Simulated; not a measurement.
# BGePH (doublet): one geometry, many settings at distance Ge2–H4 = 5.216 Å

Aim: run BGePH (doublet) at one geometry under a spread of methods and options, and see what each costs and gives.

Program: an electronic-structure code, Gaussian basis. Level of theory: the settings change from run to run. These are calculated values, not measurements.

21 further runs of the same task are left out: 2 for a mislabelled method, 13 that didn't finish, 6 set aside as unsound or not needed.

## Step 1: The system

The geometry derives from a PBE0/def2-TZVP stationary point (not a proven minimum). One bond is set to the value named and the two fragments are kept rigid. No spin-orbit coupling is included. The filled d shell of Ge may be among the frozen orbitals whatever the setting's name suggests; the logs give the count.

4 atoms, charge 0, spin multiplicity 2.

Atoms are counted from 1 here; the program's logs count them from 0.

Bond lengths: B1–Ge2 2.043 Å, B1–P3 1.739 Å, Ge2–P3 2.391 Å. Angles: Ge2–B1–P3 78.0°, B1–Ge2–P3 45.3°, B1–P3–Ge2 56.7°.

As a file:

```xyz
4
charge 0, multiplicity 2
B     0.0000   -1.2788   -0.8077
Ge    0.0000    0.0014    0.7841
P     0.0000    0.2736   -1.5917
H     0.0000    5.2096    1.0688
```

## Step 2: MRCISD+Q(5,4)/STO-3G

Input file in.yaml:

```yaml
crystal:
  periodic: [false, false, false]
  atoms:
    - {symbol: B, position_ang: [0.000000, -1.278800, -0.807656]}
    - {symbol: Ge, position_ang: [0.000000, 0.001352, 0.784085]}
    - {symbol: P, position_ang: [0.000000, 0.273649, -1.591723]}
    - {symbol: H, position_ang: [0.000000, 5.209576, 1.068793]}
basis:
  gaussian: {orbitals: STO-3G}
magnetization: {spin_polarized: false, initial_magnetization: 1}
correlation: {method: fic_mrcisd_q, electrons: valence, active_space: {window: {electrons: 5, orbitals: 4}}}
scf: {lower_state_search: full}
```

Run with:

```sh
$ dft run in.yaml --threads 1 --pin off --events-out ev --progress --plain --max-ram 2393MiB
```

Standard output, shortened:

```text
Functional definition: HF
  name "HF"
  cite "Fock, Z. Phys. 61, 126 (1930) doi:10.1007/BF01340294"
  parent pbe
[...]
345 factors; integrals over basis functions are off by at most 4.9e-5 eV
[...]
mean field -65670.23977032 eV, -2413.3367986721 hartree, gradient 2.6e-6 eV, S^2 0.750000; 8 other end points of the search recorded, 0 dependent functions left out
reference -65670.23977032 eV, -2413.3367986721 hartree; 27, 26 occupied and 6, 7 virtual orbitals, 345 factors
state -65671.17927740 eV, -2413.3713249204 hartree
contracted CI cycle   1: correlation 0.00000000 eV, 0.0000000000 hartree, residual 1.16e1 eV
contracted CI cycle   2: correlation -3.39885981 eV, -0.1249057941 hartree, residual 2.68e0 eV
contracted CI cycle   3: correlation -3.64179605 eV, -0.1338335364 hartree, residual 1.01e0 eV
contracted CI cycle   4: correlation -3.68007715 eV, -0.1352403407 hartree, residual 3.61e-1 eV
contracted CI cycle   5: correlation -3.68492374 eV, -0.1354184498 hartree, residual 1.46e-1 eV
contracted CI cycle   6: correlation -3.68559927 eV, -0.1354432751 hartree, residual 7.14e-2 eV
contracted CI cycle   7: correlation -3.68572463 eV, -0.1354478820 hartree, residual 3.22e-2 eV
contracted CI cycle   8: correlation -3.68575114 eV, -0.1354488563 hartree, residual 1.21e-2 eV
contracted CI cycle   9: correlation -3.68575566 eV, -0.1354490224 hartree, residual 5.61e-3 eV
contracted CI cycle  10: correlation -3.68575655 eV, -0.1354490548 hartree, residual 2.73e-3 eV
contracted CI cycle  11: correlation -3.68575675 eV, -0.1354490623 hartree, residual 1.05e-3 eV
state -65671.17927740 eV, -2413.3713249204 hartree; corrected -65675.32925867 eV, -2413.5238339191 hartree
Total energy: -65675.32925867 eV, -2413.5238339191 hartree
```

Run time: 3 s. Hardware: 1 thread of AMD EPYC 7R43, shared host.

From the report: 24 determinants; active occupations 2.00, 1.84, 1.00, 0.16.

## Step 3: HF/cc-pVDZ

in.yaml, as its differences from that of step 2:

```diff
@@ -8,5 +8,5 @@
 basis:
-  gaussian: {orbitals: STO-3G}
+  gaussian: {orbitals: cc-pVDZ, point_charges: [{charge: 0.50, position_ang: [4.160, -0.475, 0.325]}]}
 magnetization: {spin_polarized: false, initial_magnetization: 1}
-correlation: {method: fic_mrcisd_q, electrons: valence, active_space: {window: {electrons: 5, orbitals: 4}}}
-scf: {lower_state_search: full}
+hamiltonian: {xc: hf}
+output: {orbitals: {seedname: orbitals}}
```

Same command.

Standard output:

```text
Functional definition: HF
  name "HF"
  cite "Fock, Z. Phys. 61, 126 (1930) doi:10.1007/BF01340294"
  parent pbe
  exchange = exact_x
  correlation = 0
696 factors; integrals over basis functions are off by at most 8.0e-4 eV
mean field evaluation 1: about -66426.1546 eV, gradient 1.5e1 eV
mean field evaluation 2: about -66426.1907 eV, gradient 1.5e1 eV
mean field evaluation 4: about -66427.4880 eV, gradient 2.8e0 eV
mean field evaluation 8: about -66427.5856 eV, gradient 5.0e-1 eV
mean field evaluation 16: about -66342.3481 eV, gradient 2.8e2 eV
mean field -66427.59230251 eV, -2441.1689908781 hartree, gradient 2.3e-5 eV, S^2 0.750000; 0 other end points of the search recorded, 0 dependent functions left out
reference -66427.59230251 eV, -2441.1689908781 hartree; 27, 26 occupied and 37, 38 virtual orbitals, 696 factors
Total energy: -66427.59230251 eV, -2441.1689908781 hartree
```

Wall time 1.5 s (1 thread of AMD EPYC 7R43, shared host).

## Step 4: HF/6-31G

in.yaml, as its differences from that of step 3:

```diff
@@ -8,5 +8,5 @@
 basis:
-  gaussian: {orbitals: cc-pVDZ, point_charges: [{charge: 0.50, position_ang: [4.160, -0.475, 0.325]}]}
+  gaussian: {orbitals: 6-31G}
 magnetization: {spin_polarized: false, initial_magnetization: 1}
 hamiltonian: {xc: hf}
-output: {orbitals: {seedname: orbitals}}
+output: {forces: true, orbitals: {seedname: orbitals}}
```

The command is unchanged.

Standard output, shortened:

```text
Functional definition: HF
  name "HF"
  cite "Fock, Z. Phys. 61, 126 (1930) doi:10.1007/BF01340294"
  parent pbe
[...]
549 factors; integrals over basis functions are off by at most 3.4e-4 eV
[...]
mean field -66417.16026503 eV, -2440.7856205718 hartree, gradient 2.9e-5 eV, S^2 0.750000; 0 other end points of the search recorded, 0 dependent functions left out
[...]
reference -66417.16026503 eV, -2440.7856205718 hartree; 27, 26 occupied and 26, 27 virtual orbitals, 549 factors
Total energy: -66417.16026503 eV, -2440.7856205718 hartree
Atom 0 at     0.000000    -1.278800    -0.807656 Å, force     0.000000     0.431048     1.043165 eV/Å
Atom 1 at     0.000000     0.001352     0.784085 Å, force     0.000000    -0.925012     0.896628 eV/Å
Atom 2 at     0.000000     0.273649    -1.591723 Å, force    -0.000000     0.495699    -1.939654 eV/Å
Atom 3 at     0.000000     5.209576     1.068793 Å, force    -0.000000    -0.001734    -0.000138 eV/Å
Dipole moment:     0.000000    -0.119983     0.288420 e Å
```

It took 1.4 s on 1 thread of AMD EPYC 7R43, shared host.

## Step 5: CISD/cc-pVDZ

in.yaml, as its differences from that of step 4:

```diff
@@ -8,5 +8,5 @@
 basis:
-  gaussian: {orbitals: 6-31G}
+  gaussian: {orbitals: cc-pVDZ}
 magnetization: {spin_polarized: false, initial_magnetization: 1}
-hamiltonian: {xc: hf}
-output: {forces: true, orbitals: {seedname: orbitals}}
+correlation: {active_space: {ras: {orbitals: [6, 1, 37], electrons: 13, max_holes: 2, max_particles: 2}, fixed_orbitals: true}}
+accuracy: high
```

The command is unchanged.

Standard output:

```text
Functional definition: HF
  name "HF"
  cite "Fock, Z. Phys. 61, 126 (1930) doi:10.1007/BF01340294"
  parent pbe
  exchange = exact_x
  correlation = 0
1315 factors; integrals over basis functions are off by at most 4.4e-9 eV
mean field evaluation 1: about -66424.6443 eV, gradient 1.5e1 eV
mean field evaluation 2: about -66424.6908 eV, gradient 1.5e1 eV
mean field evaluation 4: about -66427.4962 eV, gradient 2.8e0 eV
mean field evaluation 8: about -66427.5815 eV, gradient 1.1e0 eV
mean field evaluation 16: about -66427.6015 eV, gradient 2.4e-8 eV
mean field -66427.60152295 eV, -2441.1693297228 hartree, gradient 2.0e-8 eV, S^2 0.750000; 0 other end points of the search recorded, 0 dependent functions left out
reference -66427.60152295 eV, -2441.1693297228 hartree; 27, 26 occupied and 37, 38 virtual orbitals, 1315 factors
state -66434.54612297 eV, -2441.4245390663 hartree
Total energy: -66434.54612297 eV, -2441.4245390663 hartree
```

Run time: 8 s. Hardware: 1 thread of AMD EPYC 7R43, shared host.

From the report: 67,617 determinants.

## Step 6: CCSD(T) on ROHF/6-31G*

in.yaml, as its differences from that of step 5:

```diff
@@ -8,5 +8,4 @@
 basis:
-  gaussian: {orbitals: cc-pVDZ}
+  gaussian: {orbitals: "6-31G*", fitting: {mean_field: def2-universal-jkfit}}
 magnetization: {spin_polarized: false, initial_magnetization: 1}
-correlation: {active_space: {ras: {orbitals: [6, 1, 37], electrons: 13, max_holes: 2, max_particles: 2}, fixed_orbitals: true}}
-accuracy: high
+correlation: {method: ccsd_t, electrons: outside_noble_gas}
```

The command is unchanged.

Standard output, shortened:

```text
Functional definition: HF
  name "HF"
  cite "Fock, Z. Phys. 61, 126 (1930) doi:10.1007/BF01340294"
  parent pbe
[...]
487 factors; integrals over basis functions are off by at most 2.2e-1 eV
[...]
mean field -66419.98335338 eV, -2440.8893671549 hartree, gradient 3.2e-6 eV, S^2 0.750000; 0 other end points of the search recorded, 0 dependent functions left out
[...]
determinant -66419.98335338 eV, -2440.8893671549 hartree, with singles and doubles -66427.79726131 eV, -2441.1765229749 hartree
determinant -66419.92561116 eV, -2440.8872451675 hartree, with singles and doubles -66427.78926333 eV, -2441.1762290547 hartree
determinant -66419.92561116 eV, -2440.8872451675 hartree, with singles and doubles -66427.79002276 eV, -2441.1762569632 hartree
determinant -66419.98335338 eV, -2440.8893671549 hartree, with singles and doubles -66427.79742799 eV, -2441.1765291002 hartree
unrestricted determinant -66420.20275622 eV, -2440.8974300605 hartree, S^2 1.3355
20 core orbitals not correlated: weight in the atoms' cores, before any rotation towards them, 1.000 or more for the frozen orbitals, at most 0.000 for the correlated occupied ones
reference -66419.98335338 eV, -2440.8893671549 hartree; 7, 6 occupied and 44, 45 virtual orbitals, 487 factors
second order -7.18008000 eV of doubles, -0.00000105 eV of singles
cycle   1  -7.81407683 eV  change   -2.2e-6 eV  update   3.3e-6
perturbative correction -0.55568233 eV, -0.0204209491 hartree
Total energy: -66428.35311254 eV, -2441.1969501308 hartree
```

It took 25 s on 1 thread of AMD EPYC 7R43, shared host.

From the report: correlation -8.3698 eV; T1 0.026; largest double amplitude 0.08.

## Step 7: CCSD on ROHF/STO-3G

in.yaml, as its differences from that of step 6:

```diff
@@ -8,4 +8,4 @@
 basis:
-  gaussian: {orbitals: "6-31G*", fitting: {mean_field: def2-universal-jkfit}}
+  gaussian: {orbitals: STO-3G}
 magnetization: {spin_polarized: false, initial_magnetization: 1}
-correlation: {method: ccsd_t, electrons: outside_noble_gas}
+correlation: {method: ccsd, electrons: valence}
```

Launched as before.

Standard output, shortened:

```text
Functional definition: HF
  name "HF"
  cite "Fock, Z. Phys. 61, 126 (1930) doi:10.1007/BF01340294"
  parent pbe
[...]
345 factors; integrals over basis functions are off by at most 4.9e-5 eV
[...]
mean field -65670.23977032 eV, -2413.3367986721 hartree, gradient 2.6e-6 eV, S^2 0.750000; 2 other end points of the search recorded, 0 dependent functions left out
[...]
unrestricted determinant -65670.71977491 eV, -2413.3544385153 hartree, S^2 1.6671
15 core orbitals not correlated: weight in the atoms' cores, before any rotation towards them, 1.000 or more for the frozen orbitals, at most 0.000 for the correlated occupied ones
reference -65670.23977032 eV, -2413.3367986721 hartree; 12, 11 occupied and 6, 7 virtual orbitals, 345 factors
second order -4.54246183 eV of doubles, -0.00000000 eV of singles
cycle   1  -4.38252340 eV  change    1.6e-1 eV  update   1.3e-1
[...]
cycle  12  -4.82681043 eV  change   -4.3e-6 eV  update   2.5e-5
Total energy: -65675.06658075 eV, -2413.5141806836 hartree
```

It took 5.5 s on 1 thread of AMD EPYC 7R43, shared host.

From the report: correlation -4.8268 eV; T1 0.023; largest double amplitude 0.13.

## Step 8: MP2 on UHF/6-31G*

in.yaml, as its differences from that of step 7:

```diff
@@ -8,4 +8,5 @@
 basis:
-  gaussian: {orbitals: STO-3G}
-magnetization: {spin_polarized: false, initial_magnetization: 1}
-correlation: {method: ccsd, electrons: valence}
+  gaussian: {orbitals: "6-31G*"}
+magnetization: {spin_polarized: true, initial_magnetization: 1}
+correlation: {method: mp2, electrons: outside_noble_gas}
+scf: {lower_state_search: off}
```

Same command.

Standard output, shortened:

```text
Functional definition: HF
  name "HF"
  cite "Fock, Z. Phys. 61, 126 (1930) doi:10.1007/BF01340294"
  parent pbe
[...]
650 factors; integrals over basis functions are off by at most 6.4e-4 eV
[...]
mean field -66420.20603989 eV, -2440.8975507334 hartree, gradient 1.8e-6 eV, S^2 1.335524; 0 other end points of the search recorded, 0 dependent functions left out
20 core orbitals not correlated: weight in the atoms' cores, before any rotation towards them, 1.000 or more for the frozen orbitals, at most 0.000 for the correlated occupied ones
reference -66420.20603989 eV, -2440.8975507334 hartree; 7, 6 occupied and 44, 45 virtual orbitals, 650 factors
second order -6.60666998 eV of doubles, -0.00000000 eV of singles
Total energy: -66426.81270988 eV, -2441.1403413772 hartree
Checks for a lower state left out: stability, starts, cluster_reference, orbital_swaps, neighbouring_geometries, increment
```

Run time: 2 s. Hardware: 1 thread of AMD EPYC 7R43, shared host.

From the report: ⟨S²⟩ of the determinant 1.336 (pure doublet: 0.75). The determinant is far from a pure spin state, so its energy mixes those of several spin states (harmless only where they are near-degenerate, as at dissociation).

## Step 9: BCCD on UHF/cc-pVDZ

in.yaml, as its differences from that of step 8:

```diff
@@ -8,5 +8,4 @@
 basis:
-  gaussian: {orbitals: "6-31G*"}
+  gaussian: {orbitals: cc-pVDZ}
 magnetization: {spin_polarized: true, initial_magnetization: 1}
-correlation: {method: mp2, electrons: outside_noble_gas}
-scf: {lower_state_search: off}
+correlation: {method: bccd, electrons: outside_noble_gas}
```

Same command.

Standard output, shortened:

```text
Functional definition: HF
  name "HF"
  cite "Fock, Z. Phys. 61, 126 (1930) doi:10.1007/BF01340294"
  parent pbe
[...]
696 factors; integrals over basis functions are off by at most 8.0e-4 eV
[...]
mean field -66427.80723329 eV, -2441.1768894383 hartree, gradient 2.3e-6 eV, S^2 1.318606; 30 other end points of the search recorded, 0 dependent functions left out
determinant -66427.80723329 eV, -2441.1768894383 hartree, with singles and doubles -66435.40569653 eV, -2441.4561278121 hartree
determinant -66427.80696801 eV, -2441.1768796897 hartree, with singles and doubles -66435.40556929 eV, -2441.4561231362 hartree
determinant -66427.26707078 eV, -2441.1570388325 hartree, with singles and doubles -66434.47725037 eV, -2441.4220080450 hartree
determinant -66426.49409877 eV, -2441.1286326348 hartree, with singles and doubles -66433.96887182 eV, -2441.4033254779 hartree
[...]
determinant -66425.30310193 eV, -2441.0848643083 hartree, with singles and doubles -66432.19622332 eV, -2441.3381818472 hartree
determinant -66424.78737812 eV, -2441.0659118081 hartree, with singles and doubles -66431.16093273 eV, -2441.3001356198 hartree
determinant -66427.80723329 eV, -2441.1768894383 hartree, with singles and doubles -66435.46440881 eV, -2441.4582854488 hartree
determinant -66427.80696801 eV, -2441.1768796897 hartree, with singles and doubles -66435.46434009 eV, -2441.4582829231 hartree
20 core orbitals not correlated: weight in the atoms' cores, before any rotation towards them, 1.000 or more for the frozen orbitals, at most 0.000 for the correlated occupied ones
reference -66427.80723329 eV, -2441.1768894383 hartree; 7, 6 occupied and 37, 38 virtual orbitals, 696 factors
second order -6.70658167 eV of doubles, -0.00000000 eV of singles
cycle   1  -7.64282920 eV  change    1.4e-2 eV  update   5.6e-2
[...]
cycle  22  -7.65603008 eV  change   -3.1e-6 eV  update   2.8e-6
Total energy: -66435.46326336 eV, -2441.4582433543 hartree
```

Run time: 84 s. Hardware: 1 thread of AMD EPYC 7R43, shared host.

From the report: ⟨S²⟩ of the determinant 1.319 (pure doublet: 0.75); correlation -7.6560 eV; largest double amplitude 0.08. The determinant is far from a pure spin state, so its energy mixes those of several spin states (harmless only where they are near-degenerate, as at dissociation).

## Step 10: CISD/6-31G*

in.yaml, as its differences from that of step 9:

```diff
@@ -8,4 +8,6 @@
 basis:
-  gaussian: {orbitals: cc-pVDZ}
-magnetization: {spin_polarized: true, initial_magnetization: 1}
-correlation: {method: bccd, electrons: outside_noble_gas}
+  gaussian: {orbitals: "6-31G*"}
+magnetization: {spin_polarized: false, initial_magnetization: 1}
+hamiltonian: {pseudopotentials: {relativity: none}}
+correlation: {active_space: {ras: {orbitals: [11, 1, 44], electrons: 23, max_holes: 2, max_particles: 2}, fixed_orbitals: true}}
+output: {forces: true}
```

Launched as before.

Standard output, shortened:

```text
Functional definition: HF
  name "HF"
  cite "Fock, Z. Phys. 61, 126 (1930) doi:10.1007/BF01340294"
  parent pbe
[...]
650 factors; integrals over basis functions are off by at most 6.4e-4 eV
[...]
mean field -66419.98657464 eV, -2440.8894855341 hartree, gradient 1.9e-6 eV, S^2 0.750000; 0 other end points of the search recorded, 0 dependent functions left out
reference -66419.98657464 eV, -2440.8894855341 hartree; 27, 26 occupied and 44, 45 virtual orbitals, 650 factors
state -66430.45028222 eV, -2441.2740196951 hartree
[...]
Total energy: -66430.45028222 eV, -2441.2740196951 hartree
Atom 0 at     0.000000    -1.278800    -0.807656 Å, force    -0.000000     1.570001     1.140757 eV/Å
Atom 1 at     0.000000     0.001352     0.784085 Å, force     0.000000    -1.219383    -0.369264 eV/Å
Atom 2 at     0.000000     0.273649    -1.591723 Å, force     0.000000    -0.348687    -0.771340 eV/Å
Atom 3 at     0.000000     5.209576     1.068793 Å, force     0.000000    -0.001931    -0.000152 eV/Å
Dipole moment:     0.000000    -0.003413     0.133279 e Å
```

It took 93 s on 1 thread of AMD EPYC 7R43, shared host; peak memory 0.55 GiB.

From the report: 309,617 determinants.

## Step 11: The runs in one table

```csv
level,correlated,functions,energy (eV),time
"MRCISD+Q(5,4)/STO-3G",valence,33,-65675.3293,3 s
HF/cc-pVDZ (beside a point charge),,64,-66427.5923,1.5 s
HF/6-31G,,53,-66417.1603,1.4 s
CISD/cc-pVDZ,outside noble gas,64,-66434.5461,8 s
CCSD(T) on ROHF/6-31G*,outside noble gas,71,-66428.3531,25 s
CCSD on ROHF/STO-3G,valence,33,-65675.0666,5.5 s
MP2 on UHF/6-31G*,outside noble gas,71,-66426.8127,2 s
BCCD on UHF/cc-pVDZ,outside noble gas,64,-66435.4633,84 s
CISD/6-31G*,valence,71,-66430.4503,93 s
```

## Step 12: What came out

| quantity | value |
| --- | --- |
| runs | 9 |
| quickest | HF/6-31G, 1.4 s |
| slowest | CISD/6-31G*, 93 s |

What this shows: Total energies in different bases, with other cores or another treatment of relativity can't be set against each other. CISD/6-31G* took 64 times as long as HF/6-31G; the jobs differ in more than the method.
